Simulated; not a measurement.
# BGeH₃+ (doublet): correlated methods under varied settings

What do other methods and options give for BGeH₃+ (doublet) at this geometry, and how long do they take?

The runs use an electronic-structure code, Gaussian basis; the settings change from run to run.

23 further runs of the same task are left out: 1 for a mislabelled method, 2 for a known fault of the program, 8 that didn't finish, 12 set aside as unsound or not needed.

### Step 1. The system

The geometry is a PBE0/def2-TZVP stationary point (not a proven minimum) of the parent state, kept for this charge and spin. No spin-orbit coupling is included. The filled d shell of Ge may be among the frozen orbitals whatever the setting's name suggests; the logs give the count.

5 atoms, charge 1, spin multiplicity 2.

Atoms are counted from 1 here; the program's logs count them from 0.

Bond lengths: Ge1–B2 2.042 Å, Ge1–H3 1.540 Å, Ge1–H4 1.541 Å, Ge1–H5 1.540 Å. Angles: B2–Ge1–H3 113.2°, B2–Ge1–H4 102.7°, B2–Ge1–H5 113.2°, H3–Ge1–H4 109.4°, H3–Ge1–H5 108.8°, H4–Ge1–H5 109.4°.

### Step 2. CCSD(T)/cc-pVDZ

Contents of in.yaml:

```yaml
crystal:
  periodic: [false, false, false]
  atoms:
    - {symbol: Ge, position_ang: [-0.001461, 0.000000, 0.237148]}
    - {symbol: B, position_ang: [0.029551, 0.000003, -1.804248]}
    - {symbol: H, position_ang: [0.648910, 1.252233, 0.854533]}
    - {symbol: H, position_ang: [-1.509666, -0.000094, 0.552300]}
    - {symbol: H, position_ang: [0.649065, -1.252153, 0.854532]}
basis:
  gaussian: {orbitals: cc-pVDZ}
total_charge: 1
magnetization: {spin_polarized: true, initial_magnetization: 1}
hamiltonian: {xc: {name: B3LYP}}
correlation: {method: ccsd_t, electrons: outside_noble_gas}
```

On the command line:

```sh
> dft run in.yaml --threads 1 --pin off --events-out ev --progress --plain --max-ram 2393MiB
```

Output (excerpt; [...] marks lines left out):

```text
Functional definition: B3LYP
  name "B3LYP"
  cite "Stephens, Devlin, Chabalowski & Frisch, J. Phys. Chem. 98, 11623 (1994) doi:10.1021/j100096a001"
  cite "Becke, Phys. Rev. A 38, 3098 (1988) doi:10.1103/PhysRevA.38.3098"
  cite "Lee, Yang & Parr, Phys. Rev. B 37, 785 (1988) doi:10.1103/PhysRevB.37.785"
  cite "Vosko, Wilk & Nusair, Can. J. Phys. 58, 1200 (1980) doi:10.1139/p80-159"
[...]
588 factors; integrals over basis functions are off by at most 9.6e-4 eV
[...]
mean field -57231.00428481 eV, -2103.2006148988 hartree, gradient 8.6e-6 eV, S^2 0.752717; 0 other end points of the search recorded, 0 dependent functions left out
15 core orbitals not correlated: weight in the atoms' cores, before any rotation towards them, 0.999 or more for the frozen orbitals, at most 0.000 for the correlated occupied ones
reference -57179.86486852 eV, -2101.3212760138 hartree; 5, 4 occupied and 36, 37 virtual orbitals, 588 factors
second order -3.77613944 eV of doubles, -0.29906317 eV of singles
cycle   1  -4.60251597 eV  change   -5.3e-1 eV  update   7.9e-2
[...]
cycle  12  -4.92767490 eV  change    4.3e-8 eV  update   1.1e-5
perturbative correction -0.14440697 eV, -0.0053068584 hartree
Total energy: -57184.93695040 eV, -2101.5076715847 hartree
```

Run time: 3.3 s. Hardware: 1 thread of Arm Neoverse V1, shared host.

From the report: ⟨S²⟩ of the determinant 0.753 (pure doublet: 0.75); correlation -5.0721 eV; T1 0.024; largest double amplitude 0.08. The orbitals are Kohn-Sham ones, so correlation energy and T1 don't compare with those on Hartree-Fock orbitals.

### Step 3. CCSD/cc-pVDZ

Edit in.yaml of step 2 so:

```diff
@@ -11,4 +11,4 @@
 total_charge: 1
-magnetization: {spin_polarized: true, initial_magnetization: 1}
-hamiltonian: {xc: {name: B3LYP}}
-correlation: {method: ccsd_t, electrons: outside_noble_gas}
+magnetization: {spin_polarized: false, initial_magnetization: 1}
+hamiltonian: {xc: {name: PBE0}, pseudopotentials: {relativity: scalar}}
+correlation: {method: ccsd, electrons: valence}
```

The command is unchanged.

Output (excerpt; [...] marks lines left out):

```text
Functional definition: PBE0
  name "PBE0"
  cite "Adamo & Barone, J. Chem. Phys. 110, 6158 (1999) doi:10.1063/1.478522"
  cite "Perdew, Burke & Ernzerhof, Phys. Rev. Lett. 77, 3865 (1996) doi:10.1103/PhysRevLett.77.3865"
  parent pbe
[...]
588 factors; integrals over basis functions are off by at most 9.6e-4 eV
[...]
mean field -57687.23106519 eV, -2119.9666398361 hartree, gradient 2.2e-6 eV, S^2 0.750000; 0 other end points of the search recorded, 0 dependent functions left out
[...]
10 core orbitals not correlated: weight in the atoms' cores, before any rotation towards them, 1.000 or more for the frozen orbitals, at most 0.000 for the correlated occupied ones
reference -57645.78852078 eV, -2118.4436544200 hartree; 10, 9 occupied and 36, 37 virtual orbitals, 588 factors
second order -4.49289888 eV of doubles, -0.41252626 eV of singles
cycle   1  -5.28734551 eV  change   -3.9e-1 eV  update   8.3e-2
[...]
cycle  11  -5.64374479 eV  change   -1.3e-5 eV  update   1.6e-5
Total energy: -57651.43226558 eV, -2118.6510582156 hartree
Relativity: scalar
```

Wall time 4 s (1 thread of Arm Neoverse V1, shared host).

From the report: correlation -5.6437 eV; T1 0.018; largest double amplitude 0.08. The orbitals are Kohn-Sham ones, so correlation energy and T1 don't compare with those on Hartree-Fock orbitals.

### Step 4. NEVPT2(9,6)/6-31G

Edit in.yaml of step 3 so:

```diff
@@ -9,6 +9,5 @@
 basis:
-  gaussian: {orbitals: cc-pVDZ}
+  gaussian: {orbitals: 6-31G}
 total_charge: 1
 magnetization: {spin_polarized: false, initial_magnetization: 1}
-hamiltonian: {xc: {name: PBE0}, pseudopotentials: {relativity: scalar}}
-correlation: {method: ccsd, electrons: valence}
+correlation: {method: sc_nevpt2, electrons: outside_noble_gas, active_space: {window: {electrons: 9, orbitals: 6}}}
```

Launched as before.

Output (excerpt; [...] marks lines left out):

```text
Functional definition: HF
  name "HF"
  cite "Fock, Z. Phys. 61, 126 (1930) doi:10.1007/BF01340294"
  parent pbe
[...]
472 factors; integrals over basis functions are off by at most 4.3e-4 eV
[...]
mean field -57171.47410761 eV, -2101.0129212375 hartree, gradient 3.0e-6 eV, S^2 0.750000; 0 other end points of the search recorded, 0 dependent functions left out
reference -57171.47410761 eV, -2101.0129212375 hartree; 20, 19 occupied and 24, 25 virtual orbitals, 472 factors
state -57171.93619303 eV, -2101.0299025636 hartree
state -57171.93619303 eV, -2101.0299025636 hartree; corrected -57173.38749674 eV, -2101.0832369913 hartree
state -57171.92816921 eV, -2101.0296076936 hartree
state -57171.92816921 eV, -2101.0296076936 hartree; corrected -57173.38347338 eV, -2101.0830891356 hartree
state -57171.93619303 eV, -2101.0299025636 hartree; corrected -57173.38749674 eV, -2101.0832369913 hartree
state -57171.78271767 eV, -2101.0242624483 hartree
state -57171.78271767 eV, -2101.0242624483 hartree; corrected -57173.37767668 eV, -2101.0828761108 hartree
state -57171.93619303 eV, -2101.0299025636 hartree; corrected -57173.38749674 eV, -2101.0832369913 hartree
Total energy: -57173.38749674 eV, -2101.0832369913 hartree
```

It took 2.8 s on 1 thread of Arm Neoverse V1, shared host.

From the report: 90 determinants; active occupations 2.00, 2.00, 2.00, 1.97, 1.00, 0.03.

### Step 5. NEVPT4(SD)(7,7)/STO-3G

Edit in.yaml of step 4 so:

```diff
@@ -9,5 +9,6 @@
 basis:
-  gaussian: {orbitals: 6-31G}
+  gaussian: {orbitals: STO-3G, point_charges: [{charge: 0.50, position_ang: [3.727, -0.268, 0.389]}]}
 total_charge: 1
 magnetization: {spin_polarized: false, initial_magnetization: 1}
-correlation: {method: sc_nevpt2, electrons: outside_noble_gas, active_space: {window: {electrons: 9, orbitals: 6}}}
+correlation: {method: fic_nevpt4_sd, electrons: valence, active_space: {window: {electrons: 7, orbitals: 7}}}
+scf: {lower_state_search: off}
```

Same command.

Output (excerpt; [...] marks lines left out):

```text
Functional definition: HF
  name "HF"
  cite "Fock, Z. Phys. 61, 126 (1930) doi:10.1007/BF01340294"
  parent pbe
[...]
283 factors; integrals over basis functions are off by at most 3.4e-5 eV
[...]
mean field -56530.36419238 eV, -2077.4525664129 hartree, gradient 2.6e-6 eV, S^2 0.750000; 0 other end points of the search recorded, 0 dependent functions left out
reference -56530.36419238 eV, -2077.4525664129 hartree; 20, 19 occupied and 6, 7 virtual orbitals, 283 factors
state -56531.28646951 eV, -2077.4864594724 hartree
state -56531.28646951 eV, -2077.4864594724 hartree; corrected -56532.78735532 eV, -2077.5416160085 hartree
Total energy: -56532.78735532 eV, -2077.5416160085 hartree
Checks for a lower state left out: stability, starts, cluster_reference, orbital_swaps, neighbouring_geometries, increment
```

Wall time 2.2 s (1 thread of Arm Neoverse V1, shared host).

From the report: 1,225 determinants; active occupations 2.00, 2.00, 1.93, 0.99, 0.04, 0.04, 0.02.

### Step 6. CISDTQ/STO-3G

Contents of in.yaml:

```yaml
crystal:
  periodic: [false, false, false]
  atoms:
    - {symbol: Ge, position_ang: [-0.001461, 0.000000, 0.237148]}
    - {symbol: B, position_ang: [0.029551, 0.000003, -1.804248]}
    - {symbol: H, position_ang: [0.648910, 1.252233, 0.854533]}
    - {symbol: H, position_ang: [-1.509666, -0.000094, 0.552300]}
    - {symbol: H, position_ang: [0.649065, -1.252153, 0.854532]}
basis:
  gaussian: {orbitals: STO-3G, point_charges: [{charge: 1.00, position_ang: [4.130, -0.247, 0.030]}]}
total_charge: 1
magnetization: {spin_polarized: false, initial_magnetization: 1}
correlation: {active_space: {ras: {orbitals: [4, 1, 6], electrons: 9, max_holes: 4, max_particles: 4}, fixed_orbitals: true}}
```

Same command.

Output:

```text
Functional definition: HF
  name "HF"
  cite "Fock, Z. Phys. 61, 126 (1930) doi:10.1007/BF01340294"
  parent pbe
  exchange = exact_x
  correlation = 0
283 factors; integrals over basis functions are off by at most 3.4e-5 eV
mean field evaluation 1: about -56527.1945 eV, gradient 1.1e1 eV
mean field evaluation 2: about -56527.1952 eV, gradient 1.1e1 eV
mean field evaluation 4: about -56528.8017 eV, gradient 1.5e0 eV
mean field evaluation 8: about -56528.8449 eV, gradient 3.8e-3 eV
mean field -56528.84491507 eV, -2077.3967340017 hartree, gradient 2.7e-6 eV, S^2 0.750000; 0 other end points of the search recorded, 0 dependent functions left out
reference -56528.84491507 eV, -2077.3967340017 hartree; 20, 19 occupied and 6, 7 virtual orbitals, 283 factors
state -56530.47585651 eV, -2077.4566699940 hartree
Total energy: -56530.47585651 eV, -2077.4566699940 hartree
```

Wall time 0.54 s (1 thread of Arm Neoverse V1, shared host).

From the report: 46,585 determinants.

### Step 7. MP2 on ROHF/cc-pVDZ

Edit in.yaml of step 6 so:

```diff
@@ -9,5 +9,5 @@
 basis:
-  gaussian: {orbitals: STO-3G, point_charges: [{charge: 1.00, position_ang: [4.130, -0.247, 0.030]}]}
+  gaussian: {orbitals: cc-pVDZ}
 total_charge: 1
 magnetization: {spin_polarized: false, initial_magnetization: 1}
-correlation: {active_space: {ras: {orbitals: [4, 1, 6], electrons: 9, max_holes: 4, max_particles: 4}, fixed_orbitals: true}}
+correlation: {method: mp2, electrons: outside_noble_gas}
```

Same command.

Output:

```text
Functional definition: HF
  name "HF"
  cite "Fock, Z. Phys. 61, 126 (1930) doi:10.1007/BF01340294"
  parent pbe
  exchange = exact_x
  correlation = 0
588 factors; integrals over basis functions are off by at most 9.6e-4 eV
mean field evaluation 1: about -57178.6853 eV, gradient 1.2e1 eV
mean field evaluation 2: about -57178.7048 eV, gradient 1.2e1 eV
mean field evaluation 4: about -57180.3153 eV, gradient 2.0e0 eV
mean field evaluation 8: about -57180.4175 eV, gradient 1.6e-1 eV
mean field evaluation 16: about -57180.4182 eV, gradient 2.4e-6 eV
mean field -57180.41817275 eV, -2101.3416095692 hartree, gradient 2.4e-6 eV, S^2 0.750000; 0 other end points of the search recorded, 0 dependent functions left out
15 core orbitals not correlated: weight in the atoms' cores, before any rotation towards them, 0.999 or more for the frozen orbitals, at most 0.000 for the correlated occupied ones
reference -57180.41817275 eV, -2101.3416095692 hartree; 5, 4 occupied and 36, 37 virtual orbitals, 588 factors
second order -3.44277711 eV of doubles, -0.03099918 eV of singles
Total energy: -57183.89194904 eV, -2101.4692684932 hartree
```

It took 1 s on 1 thread of Arm Neoverse V1, shared host.

### Step 8. CASSCF(5,3)/cc-pVDZ

Edit in.yaml of step 7 so:

```diff
@@ -12,2 +12,3 @@
 magnetization: {spin_polarized: false, initial_magnetization: 1}
-correlation: {method: mp2, electrons: outside_noble_gas}
+correlation: {active_space: {window: {electrons: 5, orbitals: 3}}}
+accuracy: high
```

Same command.

Output:

```text
Functional definition: HF
  name "HF"
  cite "Fock, Z. Phys. 61, 126 (1930) doi:10.1007/BF01340294"
  parent pbe
  exchange = exact_x
  correlation = 0
1261 factors; integrals over basis functions are off by at most 4.5e-9 eV
mean field evaluation 1: about -57178.6806 eV, gradient 1.2e1 eV
mean field evaluation 2: about -57178.7048 eV, gradient 1.2e1 eV
mean field evaluation 4: about -57180.3153 eV, gradient 2.0e0 eV
mean field evaluation 8: about -57180.4176 eV, gradient 1.7e-1 eV
mean field evaluation 16: about -57180.4183 eV, gradient 2.5e-8 eV
mean field -57180.41829453 eV, -2101.3416140446 hartree, gradient 2.5e-8 eV, S^2 0.750000; 0 other end points of the search recorded, 0 dependent functions left out
reference -57180.41829453 eV, -2101.3416140446 hartree; 20, 19 occupied and 36, 37 virtual orbitals, 1261 factors
state -57180.41829453 eV, -2101.3416140446 hartree
Total energy: -57180.41829453 eV, -2101.3416140446 hartree
```

It took 3 s on 1 thread of Arm Neoverse V1, shared host.

From the report: 3 determinants; active occupations 2.00, 2.00, 1.00. With so small a space the active step adds no correlation: the energy is the mean field's.

### Step 9. CCSD(T) on ROHF/6-31G*

Edit in.yaml of step 8 so:

```diff
@@ -9,6 +9,5 @@
 basis:
-  gaussian: {orbitals: cc-pVDZ}
+  gaussian: {orbitals: "6-31G*"}
 total_charge: 1
 magnetization: {spin_polarized: false, initial_magnetization: 1}
-correlation: {active_space: {window: {electrons: 5, orbitals: 3}}}
-accuracy: high
+correlation: {method: ccsd_t, electrons: outside_noble_gas, diis_vectors: 12}
```

Same command.

Output (excerpt; [...] marks lines left out):

```text
Functional definition: HF
  name "HF"
  cite "Fock, Z. Phys. 61, 126 (1930) doi:10.1007/BF01340294"
  parent pbe
[...]
545 factors; integrals over basis functions are off by at most 7.8e-4 eV
[...]
mean field -57173.32622091 eV, -2101.0809851460 hartree, gradient 2.7e-6 eV, S^2 0.750000; 2 other end points of the search recorded, 0 dependent functions left out
[...]
determinant -57173.32622091 eV, -2101.0809851460 hartree, with singles and doubles -57177.32801501 eV, -2101.2280483669 hartree
determinant -57171.10709786 eV, -2100.9994338780 hartree, with singles and doubles -57175.32743375 eV, -2101.1545283614 hartree
determinant -57171.02945759 eV, -2100.9965806507 hartree, with singles and doubles -57175.24908991 eV, -2101.1516492784 hartree
15 core orbitals not correlated: weight in the atoms' cores, before any rotation towards them, 0.999 or more for the frozen orbitals, at most 0.000 for the correlated occupied ones
reference -57173.32622091 eV, -2101.0809851460 hartree; 5, 4 occupied and 36, 37 virtual orbitals, 545 factors
second order -2.95135804 eV of doubles, -0.03119092 eV of singles
cycle   1  -3.98462087 eV  change   -1.2e-1 eV  update   1.9e-2
[...]
cycle  11  -4.00233914 eV  change    5.1e-6 eV  update   7.3e-6
perturbative correction -0.11676728 eV, -0.0042911182 hartree
Total energy: -57177.44532733 eV, -2101.2323595148 hartree
```

Wall time 2.7 s (1 thread of Arm Neoverse V1, shared host).

From the report: correlation -4.1191 eV; T1 0.033; largest double amplitude 0.08.

### Step 10. BCCD(T) on UHF/cc-pVDZ

Edit in.yaml of step 9 so:

```diff
@@ -9,5 +9,7 @@
 basis:
-  gaussian: {orbitals: "6-31G*"}
+  gaussian: {orbitals: cc-pVDZ}
 total_charge: 1
-magnetization: {spin_polarized: false, initial_magnetization: 1}
-correlation: {method: ccsd_t, electrons: outside_noble_gas, diis_vectors: 12}
+magnetization: {spin_polarized: true, initial_magnetization: 1}
+correlation: {method: bccd_t, electrons: outside_noble_gas}
+accuracy: high
+scf: {lower_state_search: full}
```

Launched as before.

Output (excerpt; [...] marks lines left out):

```text
Functional definition: HF
  name "HF"
  cite "Fock, Z. Phys. 61, 126 (1930) doi:10.1007/BF01340294"
  parent pbe
[...]
1261 factors; integrals over basis functions are off by at most 4.5e-9 eV
[...]
mean field -57180.47267692 eV, -2101.3436125605 hartree, gradient 2.1e-8 eV, S^2 0.756785; 4 other end points of the search recorded, 0 dependent functions left out
determinant -57180.47267692 eV, -2101.3436125605 hartree, with singles and doubles -57184.99562557 eV, -2101.5098278577 hartree
determinant -57178.51152880 eV, -2101.2715416964 hartree, with singles and doubles -57183.00660725 eV, -2101.4367327823 hartree
determinant -57178.43456210 eV, -2101.2687132220 hartree, with singles and doubles -57182.92725936 eV, -2101.4338168011 hartree
15 core orbitals not correlated: weight in the atoms' cores, before any rotation towards them, 0.999 or more for the frozen orbitals, at most 0.000 for the correlated occupied ones
reference -57180.47267692 eV, -2101.3436125605 hartree; 5, 4 occupied and 36, 37 virtual orbitals, 1261 factors
second order -3.43312239 eV of doubles, -0.00000000 eV of singles
cycle   1  -4.51799612 eV  change    5.0e-3 eV  update   7.9e-3
[...]
cycle  24  -4.51483464 eV  change  -2.6e-10 eV  update   1.0e-9
perturbative correction -0.13109236 eV, -0.0048175553 hartree
Total energy: -57185.11860393 eV, -2101.5143472287 hartree
```

Wall time 9 s (1 thread of Arm Neoverse V1, shared host); peak memory 0.25 GiB.

From the report: ⟨S²⟩ of the determinant 0.757 (pure doublet: 0.75); correlation -4.6459 eV; largest double amplitude 0.08.

### Step 11. All runs side by side

Where basis and cores are those of an earlier UCCSDT(Q)/cc-pVDZ run (-57185.1590 eV), and the state is the same kind, the miss against it is given.

```
                                          level         correlated  functions  energy (eV)  from UCCSDT(Q) (meV)    time
            CCSD(T)/cc-pVDZ (on B3LYP orbitals)  outside noble gas         56  -57184.9370                 222.0   3.3 s
CCSD/cc-pVDZ (on PBE0 orbitals, relativity set)            valence         56  -57651.4323                           4 s
                              NEVPT2(9,6)/6-31G  outside noble gas         44  -57173.3875                         2.8 s
 NEVPT4(SD)(7,7)/STO-3G (beside a point charge)            valence         26  -56532.7874                         2.2 s
          CISDTQ/STO-3G (beside a point charge)  outside noble gas         26  -56530.4759                        0.54 s
                            MP2 on ROHF/cc-pVDZ  outside noble gas         56  -57183.8919                1267.0     1 s
                            CASSCF(5,3)/cc-pVDZ                            56  -57180.4183                4740.7     3 s
                         CCSD(T) on ROHF/6-31G*  outside noble gas         56  -57177.4453                         2.7 s
                         BCCD(T) on UHF/cc-pVDZ  outside noble gas         56  -57185.1186                  40.4     9 s
```

### Step 12. Results

| quantity | value |
| --- | --- |
| runs | 9 |
| quickest | CISDTQ/STO-3G (beside a point charge), 0.54 s |
| slowest | BCCD(T) on UHF/cc-pVDZ, 9 s |

In words: Total energies in different bases, with other cores or another treatment of relativity can't be set against each other. BCCD(T) on UHF/cc-pVDZ took 17 times as long as CISDTQ/STO-3G (beside a point charge); the jobs differ in more than the method. Among the correlated runs with a miss given, it spans +40 to +1267 meV. Hartree-Fock, CASSCF and CASCI lack dynamic correlation by design. Cores frozen from Kohn-Sham orbitals shift the total energy.
